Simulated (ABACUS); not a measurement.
Sc2C:

```xyz
3
Lattice="3.3328 0.0000 0.0000 -1.6664 2.8863 0.0000 0.0000 0.0000 5.6499" Properties=species:S:1:pos:R:3 pbc="T T T"
Sc    0.0000    1.9242    1.5957
Sc    1.6664    0.9621    4.0541
C     0.0000    0.0000    2.8249
```

The cell comes from a database or a generator and needn't be the stable form of this composition.

| Item | Value |
| --- | --- |
| Program | ABACUS 3.10.1 |
| Task | single point |
| Functional | PBE |
| Potentials or basis | PseudoDojo NC SR 0.4.1 PBE standard |
| Cutoff | 1116 eV |
| Density cutoff | 4463 eV |
| Basis | plane waves |
| k mesh | 9 × 9 × 5 |
| Occupations | fermi-dirac, width 0.05 eV |
| Spin | no spin polarisation |

On this cell: pressure -0.5 GPa; largest force 0.063 eV/Å; band gap on the k mesh none (metal or under the smearing width).

The same run follows on a disturbed copy (atoms moved at random, drawn with an rms of 0.05 Å):

```
CELL_PARAMETERS angstrom
3.33284 0.00000 0.00000
-1.66642 2.88632 0.00000
0.00000 0.00000 5.64987
ATOMIC_POSITIONS crystal
Sc 0.33474 0.67270 0.27342
Sc 0.66439 0.32179 0.70835
C 0.00289 0.00530 0.49429
```

What changes?

The energy (extrapolated to zero smearing) moves by +2.7 meV/atom; pressure -0.4 GPa; largest force 0.261 eV/Å; band gap on the k mesh none (metal or under the smearing width).

Forces in eV/Å, atoms in the order of the input:
```
Sc   0.046 -0.095  0.121
Sc  -0.072  0.247  0.049
C    0.025 -0.152 -0.170
```

Stress tensor (GPa, compression positive):
```
-0.58 -0.02 -0.41
-0.02 -0.76  1.17
-0.41  1.17  0.12
```

Cost: of two timed runs behind this (PBE single point; inputs of 3 atoms), the shorter took 46 s of wall time and the longer 2.6 min, on 4 MPI ranks of Intel Xeon Platinum 8375C (Ice Lake). Launch command: `OMP_NUM_THREADS=1 mpirun -np 4 abacus > log`. The hosts were shared, so the times are rough.
